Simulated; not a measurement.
**CsReAs4: a trial structure relaxed**

The task: take a trial cell of CsReAs4 to zero force and stress.

Method: DFT PBE, scalar-relativistic, plane waves, PAW.

## Step 1: The structure to begin with

The structure is cubic, space group F-43m (No. 216). The conventional cell has a = 8.528 Å, b = 8.528 Å, c = 8.528 Å, α = 90.00°, β = 90.00°, γ = 90.00°. Cs (site symmetry -43m) has 12 As at 3.53 Å and 4 Re at 3.69 Å as nearest neighbours. Around Re (site symmetry -43m) lie 12 As at 3.54 Å and 4 Cs at 3.69 Å. As (site symmetry 3m) is surrounded by 6 As at 3.01 to 3.02 Å and 3 Cs at 3.53 Å and 3 Re at 3.54 Å.

Coordinates:

```
Cs Re As
1.0
     0.00000    4.26408    4.26408
     4.26408    0.00000    4.26408
     4.26408    4.26408    0.00000
Cs Re As
1 1 4
Direct
  0.75000 0.75000 0.75000
  0.00000 0.00000 0.00000
  0.37538 0.37538 0.87385
  0.87385 0.37538 0.37538
  0.37538 0.37538 0.37538
  0.37538 0.87385 0.37538
```

Recipe of the guess: species swapped into a database cell of CaBiAu4 (F-43m, No. 216), with Cs on the Ca sites, Re on the Bi sites and As on the Au sites. The dimensions are guesses.

## Step 2: A first look at the guess

Contents of input.yaml:

```yaml
crystal:
  lattice:
    - [0.0, 4.26408379, 4.26408379]
    - [4.26408379, 0.0, 4.26408379]
    - [4.26408379, 4.26408379, 0.0]
  atoms:
    - { symbol: Cs, position: [0.75, 0.75, 0.75] }
    - { symbol: Re, position: [0.0, 0.0, 0.0] }
    - { symbol: As, position: [0.37538324, 0.37538324, 0.87385029] }
    - { symbol: As, position: [0.87385029, 0.37538324, 0.37538324] }
    - { symbol: As, position: [0.37538324, 0.37538324, 0.37538324] }
    - { symbol: As, position: [0.37538324, 0.87385029, 0.37538324] }
basis:
  ecutwfc: 420
kpoints:
  mp_grid: { grid: [4, 4, 4] }
hamiltonian:
  xc: pbe
scf:
  occupations: { method: gaussian, width: 0.1 }
  lower_state_search: "off"
output:
  forces: true
  stress: true
  eigenvalues: true
```

The run is started by

```sh
$ dft run input.yaml --threads 1 --pin off --max-ram 2560MiB --backend cpu --events-out ev --progress --plain --runs-dir out
```

The program printed, shortened:

```text
[...]
SCF converged after 8 iterations
Free energy (F): -35955.877972 eV
[...]
E sigma→0 (E₀):  -35955.859358 eV
Entropy (-TS):   -0.037228 eV (-6.205 meV/atom)
Fermi energy:    9.665240 eV
[...]
--- Forces (eV/Å), atoms counted from 1 ---
  atom   1  Cs    -0.00000000     0.00000000     0.00000000
  atom   2  Re     0.00000000    -0.00000000     0.00000000
  atom   3  As     0.15957867     0.15957867    -0.15957867
  atom   4  As    -0.15957867     0.15957867     0.15957867
  atom   5  As    -0.15957867    -0.15957867    -0.15957867
  atom   6  As     0.15957867    -0.15957867     0.15957867
[...]
--- Stress (GPa, compression-positive) ---
       -6.562295       0.000000       0.000000
        0.000000      -6.562295      -0.000000
        0.000000      -0.000000      -6.562295
  P = ⅓ Tr σ = -6.5623 GPa (-65.623 kbar)
--- Band table (eV; the first three rows and the last of 8) ---
[...]
```

Run time: 4.4 s. Hardware: 1 thread of Arm Neoverse V2, shared host; peak memory 0.4 GiB.

From the probe: pressure -6.6 GPa, largest force 0.28 eV/Å, gap on this mesh none (metal). A guess like this is first relaxed loosely on the coarse mesh.

## Step 3: A loose first relaxation

Edit input.yaml of step 2 so:

```diff
@@ -25 +25,6 @@
   eigenvalues: true
+relax:
+  adjacent_minimum: "off"
+  f_tol: 0.04
+  max_steps: 70
+  cell: { stress_tol: 0.4 }
```

The run is started by

```sh
$ dft run input.yaml --threads 1 --pin off --max-ram 2560MiB --backend cpu --events-out ev --progress --plain --runs-dir out
```

The program printed:

```text
Warning: RAYON_NUM_THREADS=1 ignored (pool sized by the plan → 1); use --threads N
Engine: dft, aarch64-unknown-linux-gnu
Pseudopotentials: kind: paw
Pseudopotential: Cs, paw, valence charge 9, recommended cutoff 420 eV (normal), Cs.paw
Pseudopotential: Re, paw, valence charge 15, recommended cutoff 420 eV (normal), Re.paw
Pseudopotential: As, paw, valence charge 15, recommended cutoff 420 eV (normal), As.paw
Functional definition: PBE
  parameter kappa = 0.804
  parameter beta = 0.06672455060314922
  exchange = pbe_x(kappa = kappa, mu = beta*pi^2/3)
  correlation = pbe_c(beta = beta)
Crystal: 6 atoms, lattice volume = 155.063 Å³
Basis set: ecut = 420 eV, 3071 PW (Γ), exchange–correlation on 90×90×90 points (8 copies of the dense FFT grid, shifted against one another)
Bands: 51, of which v1, the nominal top of the filled ones, is band 42 counted from 1 (41 counted from 0)
Symmetry: 24 space group operations
Space group: F-43m (ITA 216), of the structure as read, at distance tolerance 5.4e-5 Å
k-points: 8 of 64 (time reversal used)
Non-local potential: Cs, projectors of the file, l = 0: 3, l = 1: 2, l = 2: 2, l = 3: 2
Non-local potential: Re, projectors of the file, l = 0: 3, l = 1: 2, l = 2: 2, l = 3: 1
Non-local potential: As, projectors of the file, l = 0: 2, l = 1: 2, l = 2: 3, l = 3: 1
PAW form: soft (Blöchl's): semilocal exchange-correlation on the pseudo side does not see the compensation charge
PAW one-centre angular grid: Cs, 194 points (default); XC on 64 Gauss nodes
PAW one-centre angular grid: Re, 590 points (default); XC on 64 Gauss nodes
PAW one-centre angular grid: As, 590 points (default); XC on 64 Gauss nodes
Initial density: superposition of atomic densities (neutral atoms: chi_scale 0, normalization atom), corrected by the library's trained network
Initial wavefunctions: pseudopotential atomic-orbital guess
Functional: x = pbe(κ = 0.804, μ = 0.2195149727645171), c = pbe(β = 0.06672455060314922)
SCF iter   1: F=—  HF=-35955.909014 eV  |F-HF|=—  |Δ(HF+E_count)|=         —  Δρ=1.06e-2  dr2=3.70e-1  ethr=1.77e-3  ⟨swp⟩=6.9  Hψ=1430  notcnv=0
preconditioner: auto → Kerker (q_TF=auto, 2.463 Å⁻¹)  [metal: Δε(μ)=0.034 eV  Ē_g=6.904 eV  σ=0.100 eV  W_gap=0.19  n_scr=50 (ndim 8)  ℏωp=17.4 eV  f_vac=0.000  D(μ)=7.58/eV (n_scr^D=64)]
SCF iter   2: F=—  HF=-35955.889354 eV  |F-HF|=—  |Δ(HF+E_count)|=   1.97e-2  Δρ=5.99e-3  dr2=1.28e-1  ethr=4.40e-4  ⟨swp⟩=1.0  Hψ=472  notcnv=0
SCF iter   3: F=—  HF=-35955.878323 eV  |F-HF|=—  |Δ(HF+E_count)|=   1.10e-2  Δρ=6.87e-4  dr2=1.61e-3  ethr=1.52e-4  ⟨swp⟩=2.0  Hψ=410  notcnv=0
SCF iter   4: F=—  HF=-35955.878125 eV  |F-HF|=—  |Δ(HF+E_count)|=   1.99e-4  Δρ=2.94e-4  dr2=4.37e-4  ethr=1.92e-6  ⟨swp⟩=2.0  Hψ=697  notcnv=0
SCF iter   5: F=—  HF=-35955.877930 eV  |F-HF|=—  |Δ(HF+E_count)|=   1.94e-4  Δρ=1.78e-4  dr2=1.21e-4  ethr=5.21e-7  ⟨swp⟩=2.0  Hψ=695  notcnv=0
SCF iter   6: F=—  HF=-35955.877909 eV  |F-HF|=—  |Δ(HF+E_count)|=   2.06e-5  Δρ=9.47e-5  dr2=3.11e-5  ethr=1.45e-7  ⟨swp⟩=2.0  Hψ=500  notcnv=0
SCF iter   7: F=—  HF=-35955.877972 eV  |F-HF|=—  |Δ(HF+E_count)|=   6.22e-5  Δρ=2.48e-5  dr2=1.85e-6  ethr=3.70e-8  ⟨swp⟩=1.0  Hψ=392  notcnv=0
SCF iter   8: F=-35955.877972 eV  HF=-35955.877972 eV  |F-HF|=2.52e-8  |Δ(HF+E_count)|=   1.99e-8  Δρ=3.87e-6  dr2=4.79e-8  ethr=1.19e-10  ⟨swp⟩=7.8  Hψ=1588  notcnv=0
SCF 1 converged in 8 iterations: F = -35955.877972 eV  dr2 = 4.79e-8
relax step   1: F+E_penalty+E_count = -35955.87797160 eV  Δ(F+E_penalty+E_count) = +0.000e0 eV  max|allowed force component| = 1.596e-1 eV/Å  Δτ_max = 0.0000 Å  P = -6.562 GPa  Ω = 155.063 Å³  (8 SCF iters, dr2 threshold 1.00e-7 eV, accepted)
Crystal: 6 atoms, lattice volume = 133.472 Å³
Basis set: ecut = 420 eV, 2637 PW (Γ), exchange–correlation on 90×90×90 points (8 copies of the dense FFT grid, shifted against one another)
Initial density: handed on by an earlier stage of this run
Initial wavefunctions: those handed on with the density
iter 1 solved again at ethr=5.57e-4 eV; its pass at ethr=3.10e-3 eV (dr2=4.68e-1 eV) is discarded
SCF iter   1: F=—  HF=-35956.456294 eV  |F-HF|=—  |Δ(HF+E_count)|=         —  Δρ=1.01e-2  dr2=4.64e-1  ethr=5.57e-4  ⟨swp⟩=1.0  Hψ=1885  notcnv=0
preconditioner: auto → Kerker (q_TF=auto, 2.526 Å⁻¹)  [metal: Δε(μ)=0.053 eV  Ē_g=7.452 eV  σ=0.100 eV  W_gap=0.29  n_scr=26 (ndim 8)  ℏωp=18.7 eV  f_vac=0.000  D(μ)=6.95/eV (n_scr^D=58)]
SCF iter   2: F=—  HF=-35956.428269 eV  |F-HF|=—  |Δ(HF+E_count)|=   2.80e-2  Δρ=5.79e-3  dr2=1.63e-1  ethr=5.53e-4  ⟨swp⟩=1.0  Hψ=408  notcnv=0
SCF iter   3: F=—  HF=-35956.412023 eV  |F-HF|=—  |Δ(HF+E_count)|=   1.62e-2  Δρ=6.32e-4  dr2=1.24e-3  ethr=1.93e-4  ⟨swp⟩=1.2  Hψ=410  notcnv=0
SCF iter   4: F=—  HF=-35956.411959 eV  |F-HF|=—  |Δ(HF+E_count)|=   6.46e-5  Δρ=2.28e-4  dr2=1.67e-4  ethr=1.48e-6  ⟨swp⟩=2.0  Hψ=721  notcnv=0
SCF iter   5: F=—  HF=-35956.411907 eV  |F-HF|=—  |Δ(HF+E_count)|=   5.11e-5  Δρ=1.10e-4  dr2=3.63e-5  ethr=1.98e-7  ⟨swp⟩=2.0  Hψ=690  notcnv=0
SCF iter   6: F=—  HF=-35956.411901 eV  |F-HF|=—  |Δ(HF+E_count)|=   6.93e-6  Δρ=3.88e-5  dr2=4.08e-6  ethr=4.32e-8  ⟨swp⟩=2.0  Hψ=509  notcnv=0
SCF iter   7: F=-35956.411899 eV  HF=-35956.411899 eV  |F-HF|=9.69e-8  |Δ(HF+E_count)|=   1.14e-6  Δρ=9.08e-6  dr2=2.06e-7  ethr=7.14e-10  ⟨swp⟩=6.1  Hψ=1550  notcnv=0
SCF 2 converged in 7 iterations: F = -35956.411899 eV  dr2 = 2.06e-7
relax step   2: F+E_penalty+E_count = -35956.41189929 eV  Δ(F+E_penalty+E_count) = -5.339e-1 eV  max|allowed force component| = 2.289e-1 eV/Å  Δτ_max = 0.0340 Å  P = +0.437 GPa  Ω = 133.472 Å³  energy of the carried Pulay correction = +3.342e-3 eV  (7 SCF iters, dr2 threshold 6.00e-7 eV, accepted)
Crystal: 6 atoms, lattice volume = 132.881 Å³
iter 1 solved again at ethr=2.45e-5 eV; its pass at ethr=3.10e-3 eV (dr2=2.06e-2 eV) is discarded
SCF iter   1: F=—  HF=-35956.491685 eV  |F-HF|=—  |Δ(HF+E_count)|=         —  Δρ=5.02e-3  dr2=1.66e-2  ethr=2.45e-5  ⟨swp⟩=1.1  Hψ=1605  notcnv=0
preconditioner: auto → Kerker (q_TF=auto, 2.528 Å⁻¹)  [metal: Δε(μ)=0.038 eV  Ē_g=7.561 eV  σ=0.100 eV  W_gap=0.21  n_scr=26 (ndim 8)  ℏωp=18.8 eV  f_vac=0.000  D(μ)=8.71/eV (n_scr^D=88)]
SCF iter   2: F=—  HF=-35956.491224 eV  |F-HF|=—  |Δ(HF+E_count)|=   4.61e-4  Δρ=2.92e-3  dr2=6.06e-3  ethr=1.98e-5  ⟨swp⟩=1.0  Hψ=408  notcnv=0
SCF iter   3: F=—  HF=-35956.491658 eV  |F-HF|=—  |Δ(HF+E_count)|=   4.34e-4  Δρ=3.39e-4  dr2=3.17e-4  ethr=7.22e-6  ⟨swp⟩=2.6  Hψ=716  notcnv=0
SCF iter   4: F=—  HF=-35956.491687 eV  |F-HF|=—  |Δ(HF+E_count)|=   2.96e-5  Δρ=6.97e-5  dr2=1.29e-5  ethr=3.77e-7  ⟨swp⟩=2.1  Hψ=536  notcnv=0
SCF iter   5: F=—  HF=-35956.491683 eV  |F-HF|=—  |Δ(HF+E_count)|=   4.62e-6  Δρ=3.77e-5  dr2=2.18e-6  ethr=1.53e-8  ⟨swp⟩=2.0  Hψ=702  notcnv=0
SCF iter   6: F=-35956.491682 eV  HF=-35956.491682 eV  |F-HF|=8.95e-8  |Δ(HF+E_count)|=   7.25e-7  Δρ=1.50e-5  dr2=3.98e-7  ethr=7.14e-10  ⟨swp⟩=5.6  Hψ=1546  notcnv=0
SCF 3 converged in 6 iterations: F = -35956.491682 eV  dr2 = 3.98e-7
relax step   3: F+E_penalty+E_count = -35956.49168171 eV  Δ(F+E_penalty+E_count) = -7.978e-2 eV  max|allowed force component| = 4.082e-2 eV/Å  Δτ_max = 0.0820 Å  P = +1.390 GPa  Ω = 132.881 Å³  energy of the carried Pulay correction = +3.441e-3 eV  (6 SCF iters, dr2 threshold 6.00e-7 eV, accepted)
Crystal: 6 atoms, lattice volume = 136.743 Å³
Basis set: ecut = 420 eV, 2685 PW (Γ), exchange–correlation on 90×90×90 points (8 copies of the dense FFT grid, shifted against one another)
iter 1 solved again at ethr=1.34e-5 eV; its pass at ethr=3.10e-3 eV (dr2=1.13e-2 eV) is discarded
SCF iter   1: F=—  HF=-35956.512228 eV  |F-HF|=—  |Δ(HF+E_count)|=         —  Δρ=2.53e-3  dr2=1.13e-2  ethr=1.34e-5  ⟨swp⟩=1.2  Hψ=2011  notcnv=0
preconditioner: auto → Kerker (q_TF=auto, 2.515 Å⁻¹)  [metal: Δε(μ)=0.019 eV  Ē_g=7.484 eV  σ=0.100 eV  W_gap=0.11  n_scr=26 (ndim 8)  ℏωp=18.5 eV  f_vac=0.000  D(μ)=9.28/eV (n_scr^D=112)]
SCF iter   2: F=—  HF=-35956.511501 eV  |F-HF|=—  |Δ(HF+E_count)|=   7.28e-4  Δρ=1.45e-3  dr2=3.77e-3  ethr=1.34e-5  ⟨swp⟩=1.0  Hψ=408  notcnv=0
SCF iter   3: F=—  HF=-35956.511185 eV  |F-HF|=—  |Δ(HF+E_count)|=   3.16e-4  Δρ=1.68e-4  dr2=7.53e-5  ethr=4.49e-6  ⟨swp⟩=1.1  Hψ=410  notcnv=0
SCF iter   4: F=—  HF=-35956.511244 eV  |F-HF|=—  |Δ(HF+E_count)|=   5.95e-5  Δρ=5.97e-5  dr2=1.12e-5  ethr=8.96e-8  ⟨swp⟩=2.0  Hψ=711  notcnv=0
SCF iter   5: F=—  HF=-35956.511238 eV  |F-HF|=—  |Δ(HF+E_count)|=   5.93e-6  Δρ=2.16e-5  dr2=1.58e-6  ethr=1.34e-8  ⟨swp⟩=2.0  Hψ=703  notcnv=0
SCF iter   6: F=-35956.511238 eV  HF=-35956.511238 eV  |F-HF|=1.52e-7  |Δ(HF+E_count)|=   2.09e-7  Δρ=7.48e-6  dr2=2.21e-7  ethr=7.14e-10  ⟨swp⟩=5.6  Hψ=1511  notcnv=0
SCF 4 converged in 6 iterations: F = -35956.511238 eV  dr2 = 2.21e-7
relax step   4: F+E_penalty+E_count = -35956.51123770 eV  Δ(F+E_penalty+E_count) = -1.956e-2 eV  max|allowed force component| = 1.543e-2 eV/Å  Δτ_max = 0.0320 Å  P = +0.139 GPa  Ω = 136.743 Å³  energy of the carried Pulay correction = +2.804e-3 eV  (6 SCF iters, dr2 threshold 6.00e-7 eV, accepted)
Basis set: ecut = 420 eV, 2685 PW (Γ), exchange–correlation on 80×80×80 points (8 copies of the dense FFT grid, shifted against one another)
Initial wavefunctions: pseudopotential atomic-orbital guess (no wavefunctions were taken with the density)
iter 1 solved again at ethr=2.48e-7 eV; its pass at ethr=3.10e-3 eV (dr2=2.09e-4 eV) is discarded
SCF iter   1: F=—  HF=-35956.508660 eV  |F-HF|=—  |Δ(HF+E_count)|=         —  Δρ=1.59e-4  dr2=5.34e-6  ethr=2.48e-7  ⟨swp⟩=3.0  Hψ=2364  notcnv=0
preconditioner: auto → Kerker (q_TF=auto, 2.515 Å⁻¹)  [metal: Δε(μ)=0.054 eV  Ē_g=7.494 eV  σ=0.100 eV  W_gap=0.28  n_scr=26 (ndim 8)  ℏωp=18.5 eV  f_vac=0.000  D(μ)=9.16/eV (n_scr^D=112)]
SCF iter   2: F=—  HF=-35956.508662 eV  |F-HF|=—  |Δ(HF+E_count)|=   2.36e-6  Δρ=8.55e-5  dr2=2.06e-6  ethr=6.36e-9  ⟨swp⟩=2.0  Hψ=713  notcnv=0
SCF iter   3: F=—  HF=-35956.508663 eV  |F-HF|=—  |Δ(HF+E_count)|=   5.25e-7  Δρ=2.67e-5  dr2=2.64e-7  ethr=2.45e-9  ⟨swp⟩=2.0  Hψ=584  notcnv=0
SCF iter   4: F=—  HF=-35956.508663 eV  |F-HF|=—  |Δ(HF+E_count)|=   9.17e-9  Δρ=4.46e-6  dr2=2.55e-8  ethr=3.14e-10  ⟨swp⟩=2.0  Hψ=745  notcnv=0
iter 5 did not close the SCF: its close was put off for the readings that it lacked (scf_convergence_deferred on its scf_iter line)
SCF iter   5: F=-35956.508663 eV  HF=-35956.508663 eV  |F-HF|=2.33e-9  |Δ(HF+E_count)|=   7.47e-9  Δρ=9.02e-7  dr2=3.35e-9  ethr=3.04e-11  ⟨swp⟩=3.0  Hψ=795  notcnv=0
SCF iter   6: F=-35956.508663 eV  HF=-35956.508663 eV  |F-HF|=3.64e-10  |Δ(HF+E_count)|=  9.02e-10  Δρ=3.28e-7  dr2=4.32e-10  ethr=3.99e-12  ⟨swp⟩=2.1  Hψ=1250  notcnv=0
SCF 5 converged in 6 iterations: F = -35956.508663 eV  dr2 = 4.32e-10
relax step   5: F+E_penalty+E_count = -35956.50866264 eV  Δ(F+E_penalty+E_count) = +2.575e-3 eV  max|allowed force component| = 1.552e-2 eV/Å  Δτ_max = 0.0000 Å  P = +0.135 GPa  Ω = 136.743 Å³  stress off target by 1.35e-1 GPa  SCF on the basis re-selected at this cell (its energy is not comparable with the rows above)  (6 SCF iters)
basis re-selected at this cell: Δ(F+E_penalty+E_count) = +2.575e-3 eV, ΔP = -0.004 GPa vs the last step (what re-selecting the basis moved, of the pressure what is left beyond the Pulay correction that the steps carried, after the strain that the cell walked since its last selection, with what the two solves' SCF thresholds leave and, on support functions, any second-order correction that the steps lacked; it is no measure of the basis error at this ecutwfc). The dense FFT grid was sized anew with the basis: this SCF ran on 40×40×40 points, the steps before it on 45×45×45, so part of this shift can come from that change (see relax.cell in the input reference). This SCF's stress stands 1.35e-1 GPa from its target on what of the cell is left free (relax.cell.stress_tol is 4.00e-1 GPa) and its largest allowed force component is 1.55e-2 eV/Å (relax.f_tol is 4.00e-2 eV/Å): within both
SCF converged after 6 iterations
Free energy (F): -35956.508663 eV
Harris-Foulkes:  -35956.508663 eV  (|F-HF|=3.64e-10)
Internal energy: -35956.462868 eV  (E = F + TS)
E sigma→0 (E₀):  -35956.485765 eV
Entropy (-TS):   -0.045795 eV (-7.632 meV/atom)
Fermi energy:    11.584318 eV
--- Per-component energies (eV) ---
  E_band       = -1106.393409
  E_kinetic    = 1085.995649
  E_local      = -8426.975729  (includes V_loc(G=0)·N_el)
  E_nonlocal   = -2597.380058
  E_hartree    = 4401.609757
  E_xc         = -890.041616
  E_vxc        = -740.911288  (∫ρ·V_xc dr)
  E_paw        = -21063.796334  (= ΣΔE_a)
  E_vpaw       = 769.659874  (= ΣTr[D̂ρ^β])
  E_aug_tail   = -0.000045  (compensation charges beyond the density's cutoff)
  E_ewald      = -8465.874493
  E_smearing   = -0.045795  (= −TS)
  E_closure    = 0.000000  (closes the sum)
  Σ components = -35956.508663   (vs F -35956.508663, Δ=0.00e0)
--- Forces (eV/Å), atoms counted from 1 ---
  atom   1  Cs    -0.00000000     0.00000000     0.00000000
  atom   2  Re     0.00000000    -0.00000000    -0.00000000
  atom   3  As    -0.01552211    -0.01552211     0.01552211
  atom   4  As     0.01552211    -0.01552211    -0.01552211
  atom   5  As     0.01552211     0.01552211     0.01552211
  atom   6  As    -0.01552211     0.01552211    -0.01552211
  max |Σ_I F_I| component: 5.38e-17 eV/Å
--- Stress (GPa, compression-positive) ---
        0.134870       0.000000       0.000000
        0.000000       0.134870      -0.000000
        0.000000      -0.000000       0.134870
  P = ⅓ Tr σ = 0.1349 GPa (1.349 kbar)
--- Band table (eV; the first three rows and the last of 8) ---
  k-point 0: bands = ["-68.1222", "-29.9949", "-29.9949", "-29.9949", "-24.6058", "-24.5792", "-24.5792", "-24.5792", "-24.5734", "-24.5734", "-24.5298", "-24.5298", "-24.5298", "-24.5128", "-24.5128", "-24.5128", "-24.5127", "-24.5127", "-24.5127", "-24.5011", "-24.5011", "-24.4871", "-24.4871", "-24.4871", "-9.5412", "-2.4424", "1.9343", "1.9343", "1.9343", "3.2720", "3.2720", "3.2720", "4.9542", "7.3952", "7.3952", "7.3952", "7.9161", "7.9161", "10.3339", "11.5315", "11.5315", "11.5315", "12.3255", "12.3255", "14.6942", "14.6942", "14.6942", "15.2190", "15.2190", "15.2190", "17.2625"]
  k-point 1: bands = ["-68.1222", "-29.9950", "-29.9950", "-29.9950", "-24.6026", "-24.5777", "-24.5773", "-24.5773", "-24.5700", "-24.5700", "-24.5343", "-24.5303", "-24.5303", "-24.5153", "-24.5153", "-24.5129", "-24.5127", "-24.5117", "-24.5117", "-24.5015", "-24.5015", "-24.4900", "-24.4900", "-24.4871", "-9.5294", "-2.3326", "1.0973", "1.8844", "1.8844", "3.1787", "3.1787", "3.2949", "6.0511", "7.4511", "7.5953", "7.5953", "8.6573", "8.6573", "11.0768", "11.2581", "11.2581", "11.7187", "12.1398", "12.1398", "13.2394", "13.2394", "13.6204", "14.7684", "15.5808", "15.7063", "15.7063"]
  k-point 2: bands = ["-68.1222", "-29.9950", "-29.9950", "-29.9950", "-24.5994", "-24.5764", "-24.5764", "-24.5753", "-24.5644", "-24.5644", "-24.5397", "-24.5313", "-24.5313", "-24.5187", "-24.5187", "-24.5131", "-24.5127", "-24.5104", "-24.5104", "-24.5020", "-24.5020", "-24.4930", "-24.4930", "-24.4871", "-9.5177", "-2.1889", "0.4578", "1.8370", "1.8370", "3.0916", "3.0916", "3.3090", "6.4239", "7.9413", "7.9413", "9.1345", "9.9750", "9.9750", "10.2737", "10.2737", "10.6577", "11.0587", "12.0420", "12.0420", "12.1222", "12.1222", "12.6669", "14.8468", "15.7934", "15.7934", "16.1945"]
  k-point 7: bands = ["-68.1222", "-29.9950", "-29.9950", "-29.9950", "-24.5961", "-24.5751", "-24.5739", "-24.5712", "-24.5670", "-24.5638", "-24.5380", "-24.5344", "-24.5320", "-24.5193", "-24.5178", "-24.5169", "-24.5122", "-24.5106", "-24.5099", "-24.5029", "-24.5017", "-24.4933", "-24.4925", "-24.4913", "-9.5110", "-1.8947", "-0.2133", "1.1754", "1.7805", "3.1239", "3.8343", "3.8468", "7.4454", "7.5844", "8.2590", "8.4788", "9.3407", "10.1850", "10.2694", "10.2766", "10.9424", "11.3105", "11.6709", "12.1910", "12.4706", "12.7721", "12.8667", "13.7969", "14.1136", "15.1132", "15.1498"]
--- Relaxed structure (4 steps of the walk, 4 accepted, 1 SCFs on fresh bases) ---
  F+E_penalty+E_count = -35956.50866264 eV   max|allowed force component| = 1.552e-2 eV/Å   (the final SCF, on the basis selected at the relaxed cell)
  cell:  # Å, volume = 136.7427 Å³
    - [3.36294554171109e-33, 4.089072014121273, 4.089072014121273]
    - [4.089072014121273, 5.604909236185152e-34, 4.089072014121273]
    - [4.089072014121273, 4.089072014121273, -4.7386959905928984e-33]
  atoms:
    - { symbol: Cs, position: [0.75, 0.75, 0.75] }
    - { symbol: Re, position: [-5.710788311671478e-18, -4.625929407134922e-18, -4.083499954866642e-18] }
    - { symbol: As, position: [0.36536959019448295, 0.36536959019448295, 0.9038912294165513] }
    - { symbol: As, position: [0.9038912294165513, 0.36536959019448295, 0.3653695901944829] }
    - { symbol: As, position: [0.36536959019448295, 0.36536959019448295, 0.36536959019448295] }
    - { symbol: As, position: [0.36536959019448295, 0.9038912294165513, 0.3653695901944829] }
```

It took 24 s on 1 thread of Arm Neoverse V2, shared host; peak memory 0.42 GiB.

Step by step:

| step | E - E(step 1) (eV/cell) | largest force component (eV/Å) | pressure (GPa) | volume (Å³) |
| --- | --- | --- | --- | --- |
| 1 | 0.0000 | 0.1596 | -6.56 | 155.06 |
| 2 | -0.5339 | 0.2289 | 0.44 | 133.47 |
| 3 | -0.6137 | 0.0408 | 1.39 | 132.88 |
| 4 | -0.6333 | 0.0154 | 0.14 | 136.74 |
| 5 | -0.6307 | 0.0155 | 0.13 | 136.74 |

Step 1 is the start. Step 5 repeats the geometry before it on a plane-wave basis chosen anew for that cell, so its energy need not be comparable with the rows above.

Lengths and angles in the start's conventional setting:

|  | before | after | change |
| --- | --- | --- | --- |
| a (Å) | 8.528 | 8.178 | -4.1 % |
| b (Å) | 8.528 | 8.178 | -4.1 % |
| c (Å) | 8.528 | 8.178 | -4.1 % |
| volume (Å³/atom) | 25.84 | 22.79 | -11.8 % |
| shortest distance (Å) | 3.006 | 2.669 | -11.2 % |
| space group (0.01 Å) | F-43m | F-43m | same |

Forces and stress were held to the start's 24 operations: a distortion of lower symmetry was not tested.

(Part 1 of 4 ends here.)
